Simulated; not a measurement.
**C₂H₈FNSi: single points with varied inputs**

How do the results and run time of C₂H₈FNSi respond when the settings are drawn wide?

Computed with an electronic-structure code, Gaussian basis. Level: the settings change from run to run.

### Step 1. The geometry

The geometry comes from an earlier relaxation with PBE0-D4 in a triple-zeta def2 set; it is a stationary point, not always the lowest conformer.

SMILES `FCNC[SiH3]`, 13 atoms, charge 0, spin multiplicity 1.

Atoms are counted from 1 here; the program's logs count them from 0.

Bond lengths: F1–C2 1.407 Å, C2–N3 1.400 Å, C2–H6 1.093 Å, C2–H7 1.092 Å, N3–C4 1.454 Å, N3–H8 1.011 Å, C4–Si5 1.884 Å, C4–H9 1.096 Å, C4–H10 1.099 Å, Si5–H11 1.487 Å, Si5–H12 1.490 Å, Si5–H13 1.485 Å. Angles: F1–C2–N3 113.5°, F1–C2–H6 105.9°, F1–C2–H7 106.3°, N3–C2–H6 110.1°, N3–C2–H7 110.2°, H6–C2–H7 110.7°, C2–N3–C4 116.5°, C2–N3–H8 111.8°, C4–N3–H8 112.4°, N3–C4–Si5 111.1°, N3–C4–H9 108.4°, N3–C4–H10 113.2°, Si5–C4–H9 107.6°, Si5–C4–H10 109.9°, H9–C4–H10 106.3°, C4–Si5–H11 109.7°, C4–Si5–H12 109.3°, C4–Si5–H13 110.8° and more.

### Step 2. r2SCAN0/def2-TZVPD

Set apart from the defaults: unrestricted orbitals.

Input file in.yaml:

```yaml
crystal:
  periodic: [false, false, false]
  atoms:
    - {symbol: F, position_ang: [-1.366697, 1.836110, 1.434538]}
    - {symbol: C, position_ang: [-0.001841, 1.508031, 1.332299]}
    - {symbol: N, position_ang: [0.227878, 0.242348, 0.779325]}
    - {symbol: C, position_ang: [-0.217870, 0.040684, -0.590183]}
    - {symbol: Si, position_ang: [0.314097, -1.647062, -1.236246]}
    - {symbol: H, position_ang: [0.444783, 2.281038, 0.701725]}
    - {symbol: H, position_ang: [0.400888, 1.555376, 2.346083]}
    - {symbol: H, position_ang: [-0.077421, -0.498023, 1.396286]}
    - {symbol: H, position_ang: [0.254461, 0.801274, -1.222762]}
    - {symbol: H, position_ang: [-1.302840, 0.165287, -0.715464]}
    - {symbol: H, position_ang: [-0.287822, -1.884378, -2.574857]}
    - {symbol: H, position_ang: [-0.160938, -2.703547, -0.299824]}
    - {symbol: H, position_ang: [1.793722, -1.731936, -1.336121]}
basis:
  gaussian: {orbitals: def2-TZVPD}
magnetization: {spin_polarized: true, initial_magnetization: 0}
hamiltonian: {xc: {name: r2SCAN0}}
```

Launch:

```
dft run in.yaml --threads 4 --pin off --events-out ev --progress --plain --max-ram 10444MiB
```

Output:

```text
Functional definition: r2SCAN0
  name "r2SCAN0"
  cite "Bursch, Neugebauer, Ehlert & Grimme, J. Chem. Phys. 156, 134105 (2022) doi:10.1063/5.0086040"
  cite "Furness, Kaplan, Ning, Perdew & Sun, J. Phys. Chem. Lett. 11, 8208 (2020) doi:10.1021/acs.jpclett.0c02405"
  cite "Furness, Kaplan, Ning, Perdew & Sun, J. Phys. Chem. Lett. 11, 9248 (2020) doi:10.1021/acs.jpclett.0c03077"
  parent r2scan
  parameter a = 0.25
  parameter k0 = 0.174
  parameter k1 = 0.065
  parameter a1 = 4.9479
  exchange = (1 - a)*r2scan_x(k0 = k0, k1 = k1, a1 = a1) + a*exact_x
  correlation = r2scan_c
1428 factors; their error is unknown
mean field evaluation 1: about -14280.9624 eV, gradient 3.7e1 eV
mean field evaluation 2: about -14278.2154 eV, gradient 4.4e1 eV
mean field evaluation 4: about -14286.5765 eV, gradient 2.3e0 eV
mean field evaluation 8: about -14286.5943 eV, gradient 3.2e-2 eV
mean field evaluation 16: about -14286.5918 eV, gradient 7.7e-5 eV
mean field -14286.59177897 eV, -525.0225640774 hartree, gradient 7.7e-5 eV, S^2 0.000000; 0 other end points of the search recorded, 0 dependent functions left out
reference -14286.59179647 eV, -525.0225647206 hartree; 25, 25 occupied and 241, 241 virtual orbitals, 1428 factors
Total energy: -14286.59179647 eV, -525.0225647206 hartree
```

Wall time 23 s (4 threads, shared host); peak memory 1 GiB.

⟨S²⟩ 0.000.

### Step 3. r2SCAN0/6-31++G**

Options: charge +1, multiplicity 2, a grid of angular degree 23, D4 dispersion.

in.yaml: that of step 2 with these lines changed.

```diff
@@ -17,4 +17,6 @@
 basis:
-  gaussian: {orbitals: def2-TZVPD}
-magnetization: {spin_polarized: true, initial_magnetization: 0}
-hamiltonian: {xc: {name: r2SCAN0}}
+  gaussian: {orbitals: "6-31++G**", final_grid: {core_spheres: 8, valence_spheres: 7, degree: 23}}
+total_charge: 1
+magnetization: {spin_polarized: true, initial_magnetization: 1}
+hamiltonian: {xc: {name: r2SCAN0}, dispersion: d4}
+output: {forces: true}
```

The command is unchanged.

Output:

```text
Functional definition: r2SCAN0
  name "r2SCAN0"
  cite "Bursch, Neugebauer, Ehlert & Grimme, J. Chem. Phys. 156, 134105 (2022) doi:10.1063/5.0086040"
  cite "Furness, Kaplan, Ning, Perdew & Sun, J. Phys. Chem. Lett. 11, 8208 (2020) doi:10.1021/acs.jpclett.0c02405"
  cite "Furness, Kaplan, Ning, Perdew & Sun, J. Phys. Chem. Lett. 11, 9248 (2020) doi:10.1021/acs.jpclett.0c03077"
  parent r2scan
  parameter a = 0.25
  parameter k0 = 0.174
  parameter k1 = 0.065
  parameter a1 = 4.9479
  exchange = (1 - a)*r2scan_x(k0 = k0, k1 = k1, a1 = a1) + a*exact_x
  correlation = r2scan_c
1310 factors; integrals over basis functions are off by at most 1.7e-3 eV
mean field evaluation 1: about -14255.8958 eV, gradient 5.8e1 eV
mean field evaluation 2: about -14201.2918 eV, gradient 1.0e2 eV
mean field evaluation 4: about -14271.5585 eV, gradient 2.2e1 eV
mean field evaluation 8: about -14273.9339 eV, gradient 4.4e-1 eV
mean field evaluation 16: about -14274.1639 eV, gradient 1.3e-2 eV
mean field -14274.16390231 eV, -524.5658480340 hartree, gradient 5.3e-5 eV, S^2 0.757841; 0 other end points of the search recorded, 0 dependent functions left out
the calculation of the forces begins
reference -14274.16393168 eV, -524.5658491132 hartree; 25, 24 occupied and 122, 123 virtual orbitals, 1310 factors
Total energy: -14274.22402133 eV, -524.5680573675 hartree
Atom 0 at    -1.366697     1.836110     1.434538 Å, force     1.282011    -1.365446    -0.534647 eV/Å
Atom 1 at    -0.001841     1.508031     1.332299 Å, force     0.436469     3.601847     1.593529 eV/Å
Atom 2 at     0.227878     0.242348     0.779325 Å, force    -3.741493    -0.895234    -2.001761 eV/Å
Atom 3 at    -0.217870     0.040684    -0.590183 Å, force     1.916336     0.574340     0.268447 eV/Å
Atom 4 at     0.314097    -1.647062    -1.236246 Å, force     0.299119    -2.028567    -0.894968 eV/Å
Atom 5 at     0.444783     2.281038     0.701725 Å, force     0.013414    -0.209346     0.064091 eV/Å
Atom 6 at     0.400888     1.555376     2.346083 Å, force    -0.032191    -0.047957    -0.155816 eV/Å
Atom 7 at    -0.077421    -0.498023     1.396286 Å, force     0.527619    -0.707688     0.391729 eV/Å
Atom 8 at     0.254461     0.801274    -1.222762 Å, force    -0.241268     0.234382     0.263087 eV/Å
Atom 9 at    -1.302840     0.165287    -0.715464 Å, force    -0.235434    -0.195062     0.523258 eV/Å
Atom 10 at    -0.287822    -1.884378    -2.574857 Å, force    -0.008926     0.339534     0.274863 eV/Å
Atom 11 at    -0.160938    -2.703547    -0.299824 Å, force    -0.017956     0.369327     0.059709 eV/Å
Atom 12 at     1.793722    -1.731936    -1.336121 Å, force    -0.197700     0.329869     0.148479 eV/Å
Dipole moment:     0.345777     0.037016     0.166634 e Å
```

It took 11 s on 4 threads, shared host; peak memory 0.47 GiB.

Largest force 4.337 eV/Å, ⟨S²⟩ 0.758.

### Step 4. r2SCAN50/pcseg-2

Options: a point charge of 2.00 e beside it, relativity set to none, high accuracy, the search for lower states set to off.

in.yaml: that of step 3 with these lines changed.

```diff
@@ -17,6 +17,6 @@
 basis:
-  gaussian: {orbitals: "6-31++G**", final_grid: {core_spheres: 8, valence_spheres: 7, degree: 23}}
-total_charge: 1
-magnetization: {spin_polarized: true, initial_magnetization: 1}
-hamiltonian: {xc: {name: r2SCAN0}, dispersion: d4}
+  gaussian: {orbitals: pcseg-2, point_charges: [{charge: 2.00, position_ang: [6.190, -0.115, 0.179]}]}
+hamiltonian: {xc: {name: r2SCAN50}, pseudopotentials: {relativity: none}}
+accuracy: high
+scf: {lower_state_search: off}
 output: {forces: true}
```

The command is unchanged.

Output:

```text
Functional definition: r2SCAN50
  name "r2SCAN50"
  cite "Bursch, Neugebauer, Ehlert & Grimme, J. Chem. Phys. 156, 134105 (2022) doi:10.1063/5.0086040"
  cite "Furness, Kaplan, Ning, Perdew & Sun, J. Phys. Chem. Lett. 11, 8208 (2020) doi:10.1021/acs.jpclett.0c02405"
  cite "Furness, Kaplan, Ning, Perdew & Sun, J. Phys. Chem. Lett. 11, 9248 (2020) doi:10.1021/acs.jpclett.0c03077"
  parent r2scan
  parameter a = 0.5
  parameter k0 = 0.174
  parameter k1 = 0.065
  parameter a1 = 4.9479
  exchange = (1 - a)*r2scan_x(k0 = k0, k1 = k1, a1 = a1) + a*exact_x
  correlation = r2scan_c
these checks for a lower state are left out or cut short: stability, starts, cluster_reference, orbital_swaps, neighbouring_geometries, increment
4983 factors; integrals over basis functions are off by at most 2.1e-8 eV
mean field evaluation 1: about -14281.2725 eV, gradient 4.6e1 eV
mean field evaluation 2: about -14281.9577 eV, gradient 4.2e1 eV
mean field evaluation 4: about -14285.7502 eV, gradient 2.0e0 eV
mean field evaluation 8: about -14285.9269 eV, gradient 9.9e-2 eV
mean field evaluation 16: about -14285.9270 eV, gradient 5.7e-5 eV
mean field -14285.92696001 eV, -524.9981324312 hartree, gradient 3.1e-8 eV, S^2 0.000000; 0 other end points of the search recorded, 0 dependent functions left out
the calculation of the forces begins
reference -14285.92696079 eV, -524.9981324600 hartree; 25, 25 occupied and 241, 241 virtual orbitals, 4983 factors
Total energy: -14285.92696079 eV, -524.9981324600 hartree
Atom 0 at    -1.366697     1.836110     1.434538 Å, force     1.305583    -0.398200    -0.159267 eV/Å
Atom 1 at    -0.001841     1.508031     1.332299 Å, force    -0.900216     0.455670     0.210584 eV/Å
Atom 2 at     0.227878     0.242348     0.779325 Å, force     0.088405    -0.266560     0.132116 eV/Å
Atom 3 at    -0.217870     0.040684    -0.590183 Å, force     0.037692     0.100556    -0.079792 eV/Å
Atom 4 at     0.314097    -1.647062    -1.236246 Å, force    -0.841480    -0.121051    -0.082897 eV/Å
Atom 5 at     0.444783     2.281038     0.701725 Å, force    -0.206671    -0.243702     0.201178 eV/Å
Atom 6 at     0.400888     1.555376     2.346083 Å, force    -0.197738    -0.000762    -0.337692 eV/Å
Atom 7 at    -0.077421    -0.498023     1.396286 Å, force    -0.005308     0.403294    -0.299294 eV/Å
Atom 8 at     0.254461     0.801274    -1.222762 Å, force    -0.202156    -0.177110     0.198142 eV/Å
Atom 9 at    -1.302840     0.165287    -0.715464 Å, force     0.412282    -0.077094     0.056971 eV/Å
Atom 10 at    -0.287822    -1.884378    -2.574857 Å, force     0.276975     0.061870     0.250918 eV/Å
Atom 11 at    -0.160938    -2.703547    -0.299824 Å, force     0.250769     0.210995    -0.136586 eV/Å
Atom 12 at     1.793722    -1.731936    -1.336121 Å, force     0.110165     0.092440     0.065173 eV/Å
Dipole moment:    -0.199418    -0.079667    -0.057900 e Å
Checks for a lower state left out: stability, starts, cluster_reference, orbital_swaps, neighbouring_geometries, increment
```

Run time: 53 s. Hardware: 4 threads, shared host; peak memory 2 GiB.

Largest force 1.374 eV/Å, dipole 1.07 D.

### Step 5. HF/6-31++G**

in.yaml: that of step 4 with these lines changed.

```diff
@@ -17,6 +17,4 @@
 basis:
-  gaussian: {orbitals: pcseg-2, point_charges: [{charge: 2.00, position_ang: [6.190, -0.115, 0.179]}]}
-hamiltonian: {xc: {name: r2SCAN50}, pseudopotentials: {relativity: none}}
-accuracy: high
-scf: {lower_state_search: off}
+  gaussian: {orbitals: "6-31++G**"}
+hamiltonian: {xc: {name: HF}}
 output: {forces: true}
```

Launched as before.

Output:

```text
Functional definition: HF
  name "HF"
  cite "Fock, Z. Phys. 61, 126 (1930) doi:10.1007/BF01340294"
  parent pbe
  exchange = exact_x
  correlation = 0
1311 factors; integrals over basis functions are off by at most 1.7e-3 eV
mean field evaluation 1: about -14233.1811 eV, gradient 3.8e1 eV
mean field evaluation 2: about -14233.2762 eV, gradient 3.8e1 eV
mean field evaluation 4: about -14236.9244 eV, gradient 4.1e0 eV
mean field evaluation 8: about -14236.9832 eV, gradient 2.1e-1 eV
mean field -14236.98338707 eV, -523.1994893011 hartree, gradient 1.1e-5 eV, S^2 0.000000; 0 other end points of the search recorded, 0 dependent functions left out
the calculation of the forces begins
reference -14236.98338707 eV, -523.1994893011 hartree; 25, 25 occupied and 122, 122 virtual orbitals, 1311 factors
Total energy: -14236.98338707 eV, -523.1994893011 hartree
Atom 0 at    -1.366697     1.836110     1.434538 Å, force     0.536886    -0.190880    -0.051207 eV/Å
Atom 1 at    -0.001841     1.508031     1.332299 Å, force     0.047495     0.569336     0.263489 eV/Å
Atom 2 at     0.227878     0.242348     0.779325 Å, force    -0.260827    -0.471153     0.350814 eV/Å
Atom 3 at    -0.217870     0.040684    -0.590183 Å, force    -0.241140     0.326361    -0.348158 eV/Å
Atom 4 at     0.314097    -1.647062    -1.236246 Å, force     0.133765    -0.439084    -0.127121 eV/Å
Atom 5 at     0.444783     2.281038     0.701725 Å, force    -0.243225    -0.278401     0.284245 eV/Å
Atom 6 at     0.400888     1.555376     2.346083 Å, force    -0.231598     0.018742    -0.386080 eV/Å
Atom 7 at    -0.077421    -0.498023     1.396286 Å, force     0.138154     0.451147    -0.307797 eV/Å
Atom 8 at     0.254461     0.801274    -1.222762 Å, force    -0.128301    -0.165763     0.182657 eV/Å
Atom 9 at    -1.302840     0.165287    -0.715464 Å, force     0.302625    -0.004678     0.103317 eV/Å
Atom 10 at    -0.287822    -1.884378    -2.574857 Å, force     0.083956     0.042697     0.168458 eV/Å
Atom 11 at    -0.160938    -2.703547    -0.299824 Å, force     0.063278     0.128688    -0.129704 eV/Å
Atom 12 at     1.793722    -1.731936    -1.336121 Å, force    -0.201070     0.012988    -0.002913 eV/Å
Dipole moment:     0.215730    -0.084734    -0.048306 e Å
```

Run time: 3.8 s. Hardware: 4 threads, shared host; peak memory 0.32 GiB.

Largest force 0.643 eV/Å, dipole 1.14 D.

### Step 6. PBE/def2-SVPD

Options: charge +1, multiplicity 2, atoms shaken by 0.15 Å.

Input file in.yaml:

```yaml
crystal:
  periodic: [false, false, false]
  atoms:
    - {symbol: F, position_ang: [-1.329348, 1.508305, 1.336501]}
    - {symbol: C, position_ang: [0.014210, 1.582013, 1.340803]}
    - {symbol: N, position_ang: [0.225523, 0.185139, 0.856276]}
    - {symbol: C, position_ang: [-0.251527, -0.081001, -0.429180]}
    - {symbol: Si, position_ang: [0.233199, -1.812486, -1.079249]}
    - {symbol: H, position_ang: [0.400675, 2.165253, 0.795101]}
    - {symbol: H, position_ang: [0.290562, 1.743243, 2.133455]}
    - {symbol: H, position_ang: [-0.049662, -0.656069, 1.122733]}
    - {symbol: H, position_ang: [0.114482, 0.730435, -1.367401]}
    - {symbol: H, position_ang: [-1.489026, 0.442230, -0.986360]}
    - {symbol: H, position_ang: [-0.185798, -1.749390, -2.245147]}
    - {symbol: H, position_ang: [-0.287987, -2.667303, -0.431344]}
    - {symbol: H, position_ang: [1.668324, -1.703592, -1.548075]}
basis:
  gaussian: {orbitals: def2-SVPD}
total_charge: 1
magnetization: {spin_polarized: true, initial_magnetization: 1}
hamiltonian: {xc: {name: PBE}}
output: {forces: true}
```

Same command.

Output:

```text
Functional definition: PBE
  name "PBE"
  cite "Perdew, Burke & Ernzerhof, Phys. Rev. Lett. 77, 3865 (1996) doi:10.1103/PhysRevLett.77.3865"
  parent pbe
  parameter kappa = 0.804
  parameter beta = 0.06672455060314922
  exchange = pbe_x(kappa = kappa, mu = beta*pi^2/3)
  correlation = pbe_c(beta = beta)
1438 factors; their error is unknown
mean field evaluation 1: about -14232.8936 eV, gradient 6.3e1 eV
mean field evaluation 2: about -14077.6279 eV, gradient 1.6e2 eV
mean field evaluation 4: about -14249.4460 eV, gradient 2.7e1 eV
mean field evaluation 8: about -14253.1336 eV, gradient 1.5e0 eV
mean field evaluation 16: about -14253.0700 eV, gradient 2.8e-3 eV
mean field -14253.07000497 eV, -523.7906616050 hartree, gradient 2.1e-5 eV, S^2 0.757161; 1 other end points of the search recorded, 0 dependent functions left out
the calculation of the forces begins
reference -14253.07006053 eV, -523.7906636467 hartree; 25, 24 occupied and 146, 147 virtual orbitals, 1438 factors
Total energy: -14253.07006053 eV, -523.7906636467 hartree
Atom 0 at    -1.329348     1.508305     1.336501 Å, force    -2.237389     1.796561     0.301295 eV/Å
Atom 1 at     0.014210     1.582013     1.340803 Å, force   -10.159703   -13.333884    -6.501786 eV/Å
Atom 2 at     0.225523     0.185139     0.856276 Å, force     0.918854     5.520634    -4.818079 eV/Å
Atom 3 at    -0.251527    -0.081001    -0.429180 Å, force     0.284009     3.228960    -4.485416 eV/Å
Atom 4 at     0.233199    -1.812486    -1.079249 Å, force     6.812165     6.927806    -0.386980 eV/Å
Atom 5 at     0.400675     2.165253     0.795101 Å, force     5.289962     8.741475    -9.358977 eV/Å
Atom 6 at     0.290562     1.743243     2.133455 Å, force     5.637182     2.458181    16.531497 eV/Å
Atom 7 at    -0.049662    -0.656069     1.122733 Å, force    -1.046762    -4.991785     4.980631 eV/Å
Atom 8 at     0.114482     0.730435    -1.367401 Å, force    -0.358613    -1.376130     2.338600 eV/Å
Atom 9 at    -1.489026     0.442230    -0.986360 Å, force     2.180753    -1.284946     1.767308 eV/Å
Atom 10 at    -0.185798    -1.749390    -2.245147 Å, force    -3.466938     0.236793    -7.517093 eV/Å
Atom 11 at    -0.287987    -2.667303    -0.431344 Å, force    -4.100008    -7.757558     6.111642 eV/Å
Atom 12 at     1.668324    -1.703592    -1.548075 Å, force     0.246488    -0.166107     1.037358 eV/Å
Dipole moment:     0.210426     0.134433    -0.038972 e Å
```

Run time: 7.5 s. Hardware: 4 threads, shared host; peak memory 0.26 GiB.

Largest force 17.980 eV/Å, ⟨S²⟩ 0.757.

### Step 7. RPA/def2-SVP

This run has charge -1, multiplicity 2, atoms shaken by 0.03 Å, correlated electrons set to all.

Input file in.yaml:

```yaml
crystal:
  periodic: [false, false, false]
  atoms:
    - {symbol: F, position_ang: [-1.355515, 1.857955, 1.409778]}
    - {symbol: C, position_ang: [-0.023838, 1.475723, 1.356293]}
    - {symbol: N, position_ang: [0.260297, 0.203367, 0.799740]}
    - {symbol: C, position_ang: [-0.228855, -0.053270, -0.637418]}
    - {symbol: Si, position_ang: [0.317286, -1.628464, -1.211375]}
    - {symbol: H, position_ang: [0.463246, 2.256598, 0.705336]}
    - {symbol: H, position_ang: [0.441181, 1.609753, 2.301149]}
    - {symbol: H, position_ang: [-0.142176, -0.476121, 1.429717]}
    - {symbol: H, position_ang: [0.290495, 0.850111, -1.222108]}
    - {symbol: H, position_ang: [-1.267794, 0.191907, -0.731475]}
    - {symbol: H, position_ang: [-0.282271, -1.858905, -2.547378]}
    - {symbol: H, position_ang: [-0.104036, -2.740741, -0.336667]}
    - {symbol: H, position_ang: [1.832902, -1.743566, -1.304027]}
basis:
  gaussian: {orbitals: def2-SVP}
total_charge: -1
magnetization: {spin_polarized: true, initial_magnetization: 1}
hamiltonian: {xc: {name: HSE06}}
correlation: {method: rpa, electrons: all}
```

The command is unchanged.

Output:

```text
Functional definition: HSE06
  name "HSE06"
  cite "Heyd, Scuseria & Ernzerhof, J. Chem. Phys. 118, 8207 (2003) doi:10.1063/1.1564060"
  cite "Krukau, Vydrov, Izmaylov & Scuseria, J. Chem. Phys. 125, 224106 (2006) doi:10.1063/1.2404663"
  cite "Heyd & Scuseria, J. Chem. Phys. 120, 7274 (2004) doi:10.1063/1.1668634"
  cite "Ernzerhof & Perdew, J. Chem. Phys. 109, 3313 (1998) doi:10.1063/1.476928"
  cite "Perdew, Burke & Ernzerhof, Phys. Rev. Lett. 77, 3865 (1996) doi:10.1103/PhysRevLett.77.3865"
  parent pbe
  parameter a = 0.25
  parameter omega = 0.11/bohr
  # The whole range is PBE's own exchange, as in plane waves. The composition of these papers is wPBEh.
  exchange = pbe_x - a*pbe_x_sr(omega) + a*exact_x_sr(omega)
  correlation = pbe_c
1142 factors; integrals over basis functions are off by at most 1.4e-3 eV
108 factors; integrals over basis functions are off by at most 4.6e-7 eV
mean field evaluation 1: about -14264.1634 eV, gradient 2.2e1 eV
mean field evaluation 2: about -14264.3979 eV, gradient 2.2e1 eV
mean field evaluation 4: about -14266.9300 eV, gradient 6.9e0 eV
mean field evaluation 8: about -14267.2079 eV, gradient 9.0e-1 eV
mean field evaluation 16: about -14267.2130 eV, gradient 7.3e-3 eV
mean field evaluation 32: about -14267.2130 eV, gradient 9.1e-6 eV
mean field evaluation 64: about -14267.2096 eV, gradient 2.7e-1 eV
mean field evaluation 96: about -14267.2123 eV, gradient 9.7e-2 eV
mean field -14267.21299417 eV, -524.3104068714 hartree, gradient 9.1e-6 eV, S^2 0.752098; 9 other end points of the search recorded, 0 dependent functions left out
reference -14224.19568409 eV, -522.7295498843 hartree; 26, 25 occupied and 88, 89 virtual orbitals, 1142 factors
Total energy: -14256.73214627 eV, -523.9252428154 hartree
```

Run time: 26 s. Hardware: 4 threads, shared host; peak memory 0.5 GiB.

⟨S²⟩ 0.752.

[end of part 1 of 2]
